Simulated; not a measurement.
# HgSe: a two-dimensional strain map, part 2 of 2

Aim: for HgSe, map the energy over biaxial and axial strain.

DFT PBE+D3(BJ), scalar-relativistic, plane waves, PAW. Earlier steps stand in the parts before.

## Step 14: Point p = -0.030, q = 0.015

Contents of input.yaml:

```yaml
crystal:
  lattice:
    - [0.0, 2.81747364, 2.94818118]
    - [2.81747364, 0.0, 2.94818118]
    - [2.81747364, 2.81747364, 0.0]
  atoms:
    - { symbol: Hg, position: [0.0, 0.0, 0.0] }
    - { symbol: Se, position: [0.5, 0.5, 0.5] }
basis:
  ecutwfc: 420
kpoints:
  mp_grid: { grid: [14, 14, 14] }
hamiltonian:
  xc: pbe
  dispersion: d3bj
scf:
  occupations: { method: gaussian, width: 0.15 }
output:
  forces: true
  stress: true
  eigenvalues: true
```

Launch:

```sh
$ dft run input.yaml --threads 1 --pin off --max-ram 1228MiB --backend cpu --events-out ev --progress --plain --runs-dir out
```

Standard output, shortened:

```text
Warning: RAYON_NUM_THREADS=1 ignored (pool sized by the plan → 1); use --threads N
[...]
Pseudopotentials: kind: paw
Pseudopotential: Hg, paw, valence charge 20, recommended cutoff 420 eV (normal), Hg.paw
Pseudopotential: Se, paw, valence charge 16, recommended cutoff 420 eV (normal), Se.paw
Functional definition: PBE
[...]
Crystal: 2 atoms, lattice volume = 46.806 Å³
Basis set: ecut = 420 eV, 909 PW (Γ), exchange–correlation on 60×60×54 points (8 copies of the dense FFT grid, shifted against one another)
Bands: 22, of which v1, the nominal top of the filled ones, is band 18 counted from 1 (17 counted from 0)
Symmetry: 16 space group operations
Space group: I4/mmm (ITA 139), of the structure as read, at distance tolerance 3.6e-5 Å
k-points: 244 of 2744
[...]
SCF iter   1: F=—  HF=-19283.448134 eV  |F-HF|=—  |Δ(HF+E_count)|=         —  Δρ=1.17e-3  dr2=9.66e-4  ethr=1.77e-3  ⟨swp⟩=5.1  Hψ=22189  notcnv=0
[...]
SCF iter   6: F=-19283.448905 eV  HF=-19283.448905 eV  |F-HF|=3.82e-10  |Δ(HF+E_count)|=   4.91e-9  Δρ=7.60e-7  dr2=2.53e-10  ethr=9.66e-12  ⟨swp⟩=2.0  Hψ=16336  notcnv=0
[...]
SCF converged after 6 iterations
Free energy (F): -19283.448905 eV
[...]
E sigma→0 (E₀):  -19283.442689 eV
Entropy (-TS):   -0.012432 eV (-6.216 meV/atom)
Fermi energy:    11.563360 eV
[...]
--- Forces (eV/Å), atoms counted from 1 ---
  atom   1  Hg     0.00000000     0.00000000     0.00000000
  atom   2  Se     0.00000000    -0.00000000    -0.00000000
[...]
--- Stress (GPa, compression-positive) ---
        0.484419       0.000000       0.000000
        0.000000       0.484419       0.000000
        0.000000       0.000000      -1.393842
  P = ⅓ Tr σ = -0.1417 GPa (-1.417 kbar)
--- Band table (eV; the first three rows and the last of 244) ---
  k-point 0: bands = ["-102.8427", "-51.3183", "-51.3183", "-51.2814", "-35.8969", "-35.8952", "-35.8604", "-35.8604", "-35.8501", "-2.0133", "5.0233", "5.0508", "5.1183", "5.1437", "5.1437", "10.3170", "10.3840", "10.3840", "10.6727", "20.6576", "20.7071", "20.8763"]
[...]
```

Wall time 5.2 s (1 thread of an x86-64 CPU, shared host); peak memory 0.57 GiB.

## Step 15: p = -0.015, q = -0.030

Edit input.yaml of step 14 so:

```diff
@@ -2,5 +2,5 @@
   lattice:
-    - [0.0, 2.81747364, 2.94818118]
-    - [2.81747364, 0.0, 2.94818118]
-    - [2.81747364, 2.81747364, 0.0]
+    - [0.0, 2.86104282, 2.81747364]
+    - [2.86104282, 0.0, 2.81747364]
+    - [2.86104282, 2.86104282, 0.0]
   atoms:
```

Launch:

```sh
$ dft run input.yaml --threads 1 --pin off --max-ram 1228MiB --backend cpu --events-out ev --progress --plain --runs-dir out
```

Standard output, shortened:

```text
Warning: RAYON_NUM_THREADS=1 ignored (pool sized by the plan → 1); use --threads N
[...]
[... 4 set-up lines as earlier in the session ...]
[...]
Crystal: 2 atoms, lattice volume = 46.125 Å³
Basis set: ecut = 420 eV, 925 PW (Γ), exchange–correlation on 54×54×60 points (8 copies of the dense FFT grid, shifted against one another)
Bands: 22, of which v1, the nominal top of the filled ones, is band 18 counted from 1 (17 counted from 0)
[... 2 set-up lines as earlier in the session ...]
k-points: 244 of 2744
[...]
SCF iter   1: F=—  HF=-19283.455500 eV  |F-HF|=—  |Δ(HF+E_count)|=         —  Δρ=1.12e-3  dr2=9.76e-4  ethr=1.77e-3  ⟨swp⟩=5.1  Hψ=22145  notcnv=0
[...]
SCF iter   6: F=-19283.456231 eV  HF=-19283.456231 eV  |F-HF|=1.64e-10  |Δ(HF+E_count)|=  8.62e-10  Δρ=5.19e-7  dr2=3.44e-11  ethr=3.21e-12  ⟨swp⟩=1.2  Hψ=15251  notcnv=0
[...]
SCF converged after 6 iterations
Free energy (F): -19283.456231 eV
[...]
E sigma→0 (E₀):  -19283.450398 eV
Entropy (-TS):   -0.011666 eV (-5.833 meV/atom)
Fermi energy:    11.838666 eV
[...]
--- Forces (eV/Å), atoms counted from 1 ---
  atom   1  Hg     0.00000000     0.00000000    -0.00000000
  atom   2  Se     0.00000000     0.00000000     0.00000000
[...]
--- Stress (GPa, compression-positive) ---
        0.294799       0.000000       0.000000
        0.000000       0.294799       0.000000
        0.000000       0.000000       1.272764
  P = ⅓ Tr σ = 0.6208 GPa (6.208 kbar)
--- Band table (eV; the first three rows and the last of 244) ---
  k-point 0: bands = ["-102.5976", "-51.0700", "-51.0571", "-51.0571", "-35.6365", "-35.6313", "-35.6313", "-35.6220", "-35.6206", "-1.8277", "5.3058", "5.3226", "5.3226", "5.3276", "5.3640", "10.6229", "10.6603", "10.7659", "10.7659", "21.0813", "21.0813", "21.1327"]
[...]
```

Run time: 5 s. Hardware: 1 thread of an x86-64 CPU, shared host; peak memory 0.56 GiB.

## Step 16: Point p = -0.015, q = 0.000

Edit input.yaml of step 15 so:

```diff
@@ -2,4 +2,4 @@
   lattice:
-    - [0.0, 2.86104282, 2.81747364]
-    - [2.86104282, 0.0, 2.81747364]
+    - [0.0, 2.86104282, 2.904612]
+    - [2.86104282, 0.0, 2.904612]
     - [2.86104282, 2.86104282, 0.0]
```

Launch:

```sh
$ dft run input.yaml --threads 1 --pin off --max-ram 1228MiB --backend cpu --events-out ev --progress --plain --runs-dir out
```

Standard output, shortened:

```text
[...]
SCF converged after 6 iterations
Free energy (F): -19283.452914 eV
[...]
E sigma→0 (E₀):  -19283.446822 eV
Entropy (-TS):   -0.012186 eV (-6.093 meV/atom)
Fermi energy:    11.260853 eV
[...]
--- Forces (eV/Å), atoms counted from 1 ---
  atom   1  Hg    -0.00000000     0.00000000    -0.00000000
  atom   2  Se     0.00000000     0.00000000    -0.00000000
[...]
--- Stress (GPa, compression-positive) ---
       -1.118165       0.000000       0.000000
        0.000000      -1.118165       0.000000
        0.000000       0.000000      -1.774752
  P = ⅓ Tr σ = -1.3370 GPa (-13.370 kbar)
--- Band table (eV; the first three rows and the last of 244) ---
  k-point 0: bands = ["-103.0812", "-51.5480", "-51.5480", "-51.5362", "-36.1442", "-36.1429", "-36.1319", "-36.1319", "-36.1293", "-2.1834", "4.8475", "4.8525", "4.8687", "4.8907", "4.8907", "9.9585", "10.1957", "10.1957", "10.2949", "20.4572", "20.5125", "20.5125"]
[...]
```

Wall time 5.2 s (1 thread of an x86-64 CPU, shared host); peak memory 0.57 GiB.

## Step 17: Point p = -0.015, q = 0.030

Edit input.yaml of step 16 so:

```diff
@@ -2,4 +2,4 @@
   lattice:
-    - [0.0, 2.86104282, 2.904612]
-    - [2.86104282, 0.0, 2.904612]
+    - [0.0, 2.86104282, 2.99175036]
+    - [2.86104282, 0.0, 2.99175036]
     - [2.86104282, 2.86104282, 0.0]
```

Launch:

```sh
$ dft run input.yaml --threads 1 --pin off --max-ram 1228MiB --backend cpu --events-out ev --progress --plain --runs-dir out
```

Standard output, shortened:

```text
Warning: RAYON_NUM_THREADS=1 ignored (pool sized by the plan → 1); use --threads N
[...]
[... 4 set-up lines as earlier in the session ...]
[...]
Crystal: 2 atoms, lattice volume = 48.978 Å³
Basis set: ecut = 420 eV, 949 PW (Γ), exchange–correlation on 60×60×60 points (8 copies of the dense FFT grid, shifted against one another)
Bands: 22, of which v1, the nominal top of the filled ones, is band 18 counted from 1 (17 counted from 0)
[... 2 set-up lines as earlier in the session ...]
k-points: 244 of 2744
[...]
SCF iter   1: F=—  HF=-19283.427727 eV  |F-HF|=—  |Δ(HF+E_count)|=         —  Δρ=1.07e-3  dr2=8.57e-4  ethr=1.77e-3  ⟨swp⟩=5.1  Hψ=22122  notcnv=0
[...]
SCF iter   6: F=-19283.428504 eV  HF=-19283.428504 eV  |F-HF|=2.07e-10  |Δ(HF+E_count)|=  6.00e-10  Δρ=1.27e-6  dr2=4.58e-10  ethr=1.62e-11  ⟨swp⟩=2.0  Hψ=17285  notcnv=0
[...]
SCF converged after 6 iterations
Free energy (F): -19283.428504 eV
[...]
E sigma→0 (E₀):  -19283.421974 eV
Entropy (-TS):   -0.013060 eV (-6.530 meV/atom)
Fermi energy:    10.722984 eV
[...]
--- Forces (eV/Å), atoms counted from 1 ---
  atom   1  Hg    -0.00000000     0.00000000     0.00000000
  atom   2  Se     0.00000000     0.00000000    -0.00000000
[...]
--- Stress (GPa, compression-positive) ---
       -2.391862       0.000000       0.000000
        0.000000      -2.391862       0.000000
        0.000000       0.000000      -3.531076
  P = ⅓ Tr σ = -2.7716 GPa (-27.716 kbar)
--- Band table (eV; the first three rows and the last of 244) ---
  k-point 0: bands = ["-103.5480", "-52.0210", "-52.0210", "-51.9885", "-36.6355", "-36.6343", "-36.6002", "-36.6002", "-36.5896", "-2.5344", "4.3626", "4.3836", "4.4452", "4.4687", "4.4687", "9.3538", "9.6574", "9.6574", "9.9344", "19.6631", "19.8223", "19.9980"]
[...]
```

It took 5 s on 1 thread of an x86-64 CPU, shared host; peak memory 0.58 GiB.

## Step 18: Point p = 0.000, q = -0.015

Edit input.yaml of step 17 so:

```diff
@@ -2,5 +2,5 @@
   lattice:
-    - [0.0, 2.86104282, 2.99175036]
-    - [2.86104282, 0.0, 2.99175036]
-    - [2.86104282, 2.86104282, 0.0]
+    - [0.0, 2.904612, 2.86104282]
+    - [2.904612, 0.0, 2.86104282]
+    - [2.904612, 2.904612, 0.0]
   atoms:
```

Launch:

```sh
$ dft run input.yaml --threads 1 --pin off --max-ram 1228MiB --backend cpu --events-out ev --progress --plain --runs-dir out
```

Standard output, shortened:

```text
Warning: RAYON_NUM_THREADS=1 ignored (pool sized by the plan → 1); use --threads N
[...]
[... 4 set-up lines as earlier in the session ...]
[...]
Crystal: 2 atoms, lattice volume = 48.276 Å³
Basis set: ecut = 420 eV, 941 PW (Γ), exchange–correlation on 60×60×60 points (8 copies of the dense FFT grid, shifted against one another)
Bands: 22, of which v1, the nominal top of the filled ones, is band 18 counted from 1 (17 counted from 0)
[... 2 set-up lines as earlier in the session ...]
k-points: 244 of 2744
[...]
SCF iter   1: F=—  HF=-19283.444039 eV  |F-HF|=—  |Δ(HF+E_count)|=         —  Δρ=1.05e-3  dr2=9.27e-4  ethr=1.77e-3  ⟨swp⟩=5.1  Hψ=22063  notcnv=0
[...]
SCF iter   6: F=-19283.444798 eV  HF=-19283.444798 eV  |F-HF|=4.22e-10  |Δ(HF+E_count)|=   3.58e-9  Δρ=7.40e-7  dr2=7.44e-11  ethr=9.33e-12  ⟨swp⟩=1.6  Hψ=16093  notcnv=0
[...]
SCF converged after 6 iterations
Free energy (F): -19283.444798 eV
[...]
E sigma→0 (E₀):  -19283.438582 eV
Entropy (-TS):   -0.012433 eV (-6.216 meV/atom)
Fermi energy:    10.980849 eV
[...]
--- Forces (eV/Å), atoms counted from 1 ---
  atom   1  Hg    -0.00000000     0.00000000    -0.00000000
  atom   2  Se     0.00000000     0.00000000     0.00000000
[...]
--- Stress (GPa, compression-positive) ---
       -2.417538       0.000000       0.000000
        0.000000      -2.417538       0.000000
        0.000000       0.000000      -1.752588
  P = ⅓ Tr σ = -2.1959 GPa (-21.959 kbar)
--- Band table (eV; the first three rows and the last of 244) ---
  k-point 0: bands = ["-103.3163", "-51.7865", "-51.7749", "-51.7749", "-36.3902", "-36.3855", "-36.3855", "-36.3760", "-36.3750", "-2.3575", "4.6247", "4.6424", "4.6424", "4.6447", "4.6789", "9.6387", "9.9177", "10.0191", "10.0191", "20.1832", "20.1832", "20.2374"]
[...]
```

Run time: 4.9 s. Hardware: 1 thread of an x86-64 CPU, shared host; peak memory 0.57 GiB.

## Step 19: p = 0.000, q = 0.015

Edit input.yaml of step 18 so:

```diff
@@ -2,4 +2,4 @@
   lattice:
-    - [0.0, 2.904612, 2.86104282]
-    - [2.904612, 0.0, 2.86104282]
+    - [0.0, 2.904612, 2.94818118]
+    - [2.904612, 0.0, 2.94818118]
     - [2.904612, 2.904612, 0.0]
```

Launch:

```sh
$ dft run input.yaml --threads 1 --pin off --max-ram 1228MiB --backend cpu --events-out ev --progress --plain --runs-dir out
```

Standard output, shortened:

```text
Warning: RAYON_NUM_THREADS=1 ignored (pool sized by the plan → 1); use --threads N
[...]
[... 4 set-up lines as earlier in the session ...]
[...]
Crystal: 2 atoms, lattice volume = 49.746 Å³
Basis set: ecut = 420 eV, 949 PW (Γ), exchange–correlation on 60×60×60 points (8 copies of the dense FFT grid, shifted against one another)
Bands: 22, of which v1, the nominal top of the filled ones, is band 18 counted from 1 (17 counted from 0)
[... 2 set-up lines as earlier in the session ...]
k-points: 244 of 2744
[...]
SCF iter   1: F=—  HF=-19283.416847 eV  |F-HF|=—  |Δ(HF+E_count)|=         —  Δρ=9.85e-4  dr2=8.55e-4  ethr=1.77e-3  ⟨swp⟩=5.2  Hψ=22103  notcnv=0
[...]
SCF iter   6: F=-19283.417618 eV  HF=-19283.417618 eV  |F-HF|=6.44e-10  |Δ(HF+E_count)|=   5.77e-9  Δρ=8.57e-7  dr2=1.25e-10  ethr=9.76e-12  ⟨swp⟩=2.0  Hψ=16066  notcnv=0
[...]
SCF converged after 6 iterations
Free energy (F): -19283.417618 eV
[...]
E sigma→0 (E₀):  -19283.411091 eV
Entropy (-TS):   -0.013055 eV (-6.528 meV/atom)
Fermi energy:    10.439407 eV
[...]
--- Forces (eV/Å), atoms counted from 1 ---
  atom   1  Hg    -0.00000000     0.00000000     0.00000000
  atom   2  Se     0.00000000     0.00000000     0.00000000
[...]
--- Stress (GPa, compression-positive) ---
       -3.570838       0.000000       0.000000
        0.000000      -3.570838       0.000000
        0.000000       0.000000      -3.970829
  P = ⅓ Tr σ = -3.7042 GPa (-37.042 kbar)
--- Band table (eV; the first three rows and the last of 244) ---
  k-point 0: bands = ["-103.7735", "-52.2389", "-52.2389", "-52.2284", "-36.8686", "-36.8677", "-36.8568", "-36.8568", "-36.8539", "-2.6984", "4.1897", "4.1965", "4.2091", "4.2302", "4.2302", "9.0222", "9.4812", "9.4812", "9.5763", "19.5951", "19.6526", "19.6526"]
[...]
```

It took 5.3 s on 1 thread of an x86-64 CPU, shared host; peak memory 0.57 GiB.

## Step 20: p = 0.015, q = -0.030

Edit input.yaml of step 19 so:

```diff
@@ -2,5 +2,5 @@
   lattice:
-    - [0.0, 2.904612, 2.94818118]
-    - [2.904612, 0.0, 2.94818118]
-    - [2.904612, 2.904612, 0.0]
+    - [0.0, 2.94818118, 2.81747364]
+    - [2.94818118, 0.0, 2.81747364]
+    - [2.94818118, 2.94818118, 0.0]
   atoms:
```

Launch:

```sh
$ dft run input.yaml --threads 1 --pin off --max-ram 1228MiB --backend cpu --events-out ev --progress --plain --runs-dir out
```

Standard output, shortened:

```text
[...]
SCF converged after 6 iterations
Free energy (F): -19283.425719 eV
[...]
E sigma→0 (E₀):  -19283.419272 eV
Entropy (-TS):   -0.012894 eV (-6.447 meV/atom)
Fermi energy:    10.720230 eV
[...]
--- Forces (eV/Å), atoms counted from 1 ---
  atom   1  Hg     0.00000000     0.00000000    -0.00000000
  atom   2  Se     0.00000000     0.00000000     0.00000000
[...]
--- Stress (GPa, compression-positive) ---
       -3.413575       0.000000       0.000000
        0.000000      -3.413575       0.000000
        0.000000       0.000000      -1.402459
  P = ⅓ Tr σ = -2.7432 GPa (-27.432 kbar)
--- Band table (eV; the first three rows and the last of 244) ---
  k-point 0: bands = ["-103.5478", "-52.0326", "-51.9988", "-51.9988", "-36.6327", "-36.6212", "-36.6212", "-36.5916", "-36.5908", "-2.5353", "4.3863", "4.3983", "4.3983", "4.4428", "4.5033", "9.3557", "9.5440", "9.8534", "9.8534", "19.8874", "19.8874", "19.9840"]
[...]
```

It took 5.1 s on 1 thread of an x86-64 CPU, shared host; peak memory 0.57 GiB.

## Step 21: p = 0.015, q = 0.000

Edit input.yaml of step 20 so:

```diff
@@ -2,4 +2,4 @@
   lattice:
-    - [0.0, 2.94818118, 2.81747364]
-    - [2.94818118, 0.0, 2.81747364]
+    - [0.0, 2.94818118, 2.904612]
+    - [2.94818118, 0.0, 2.904612]
     - [2.94818118, 2.94818118, 0.0]
```

Launch:

```sh
$ dft run input.yaml --threads 1 --pin off --max-ram 1228MiB --backend cpu --events-out ev --progress --plain --runs-dir out
```

Standard output, shortened:

```text
[...]
SCF converged after 6 iterations
Free energy (F): -19283.398728 eV
[...]
E sigma→0 (E₀):  -19283.392049 eV
Entropy (-TS):   -0.013359 eV (-6.680 meV/atom)
Fermi energy:    10.177072 eV
[...]
--- Forces (eV/Å), atoms counted from 1 ---
  atom   1  Hg    -0.00000000    -0.00000000     0.00000000
  atom   2  Se     0.00000000     0.00000000    -0.00000000
[...]
--- Stress (GPa, compression-positive) ---
       -4.496919       0.000000       0.000000
        0.000000      -4.496919       0.000000
        0.000000       0.000000      -4.086573
  P = ⅓ Tr σ = -4.3601 GPa (-43.601 kbar)
--- Band table (eV; the first three rows and the last of 244) ---
  k-point 0: bands = ["-103.9958", "-52.4643", "-52.4541", "-52.4541", "-37.1005", "-37.0962", "-37.0962", "-37.0864", "-37.0858", "-2.8653", "3.9782", "3.9959", "3.9959", "3.9964", "4.0281", "8.7253", "9.2189", "9.3160", "9.3160", "19.3394", "19.3394", "19.3958"]
[...]
```

Wall time 5.2 s (1 thread of an x86-64 CPU, shared host); peak memory 0.58 GiB.

## Step 22: The scan collected

Energy above the undisturbed cell in meV/atom; points alike by symmetry are filled in, and a dash was not computed:

```csv
p \ q,-0.030,-0.015,0.000,0.015,0.030
-0.030,-4.5,-8.7,-9.5,-7.6,-3.6
-0.015,-11.2,–,-9.6,–,2.6
0.000,-7.8,-5.5,0.0,8.1,18.0
0.015,4.0,–,17.5,–,–
0.030,22.6,–,41.4,–,69.7
```

Pressure in GPa:

```csv
p \ q,-0.030,-0.015,0.000,0.015,0.030
-0.030,2.9,1.7,0.7,-0.1,-0.9
-0.015,0.6,–,-1.3,–,-2.8
0.000,-1.2,-2.2,-3.0,-3.7,-4.3
0.015,-2.7,–,-4.4,–,–
0.030,-4.0,–,-5.4,–,-6.5
```

## Step 23: Outcome

The summary covers parts 1 to 2.

| quantity | value |
| --- | --- |
| highest point | 69.7 meV/atom at (p, q) = (0.030, 0.030) |
| lowest point away from the origin | -11.2 meV/atom at (-0.015, -0.030) |

**Reading.** Of the points run, the lowest is (-0.015, -0.030), 11.2 meV/atom below the undisturbed cell, which was taken as given and not relaxed at this level. At |p| = |q| = 0.030, points where p and q have the same sign cost 32.6 meV/atom on average, those of opposite sign 9.5: stretching in the plane is cheaper with a contraction along z. Spin-orbit coupling is left out for Hg.
